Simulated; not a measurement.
**Sn in [Kr] 4d10 5s2 5p2: an all-electron calculation**

Wanted: eigenvalues, radial structure and energy terms of neutral tin.

Method: scalar-relativistic Kohn-Sham, revPBE, spin-polarised, spherical densities, point nucleus; open shells are filled with parallel spins first. Code: a radial shooting solver on a logarithmic mesh, Libxc functionals.

## 1. What is computed

```
element       : tin (Z = 50)
charge        : 0
electrons     : 50
configuration : [Kr] 4d10 5s2 5p2
```

Outer shells as boxes (Hund's rule):

Sn
```
[Kr] core
4d [↑↓][↑↓][↑↓][↑↓][↑↓]
5s [↑↓]
5p [↑ ][↑ ][  ]
```

## 2. The calculation

Settings of this run:

```text
Z 50
configuration [Kr] 4d10 5s2 5p2
relativity scalar-relativistic
functional pbe_r,pbe
spin polarised
nucleus point
c 137.035999084
```

The run is started by

```sh
python run_ks.py task.json out
```

The same process makes all the runs of this session.

What does the calculation give?

**Answer**, as computed:

| quantity | value |
| --- | --- |
| total energy | -6177.46247 hartree |
| exchange-correlation share of it | 2.67 % |
| −T/E | 1.0441 |
| highest occupied level | 5p up, -4.127 eV |
| most extended occupied level | 5p up, <r> = 3.20 bohr |
| radius at density 0.001 e/bohr³ | 4.70 bohr |
| maxima of the radial density | 4 |
| ionisation energy, NIST | 7.344 (exp.) eV |

The radial density shows 4 maxima for 5 occupied principal shells; where shells overlap, one shows as a shoulder or not at all. −T/E is 1.044: with relativity the kinetic term as defined here no longer equals −E. The top level binds by 4.127 eV, 56 % of the NIST ionisation energy of 7.344 eV; the potential of a semilocal functional falls off too fast, so its top eigenvalue is too shallow. Open shells are spherical and high-spin; term and fine-structure splittings are not resolved. Spin-orbit splitting is averaged out at the scalar-relativistic level.

**Sources of the measured values.**

NIST reports: ionisation energy of Sn 7.34392 eV.

Run time: the run behind this took 0.2 s of wall time on one thread of Arm Neoverse V2. The host was shared with other jobs.
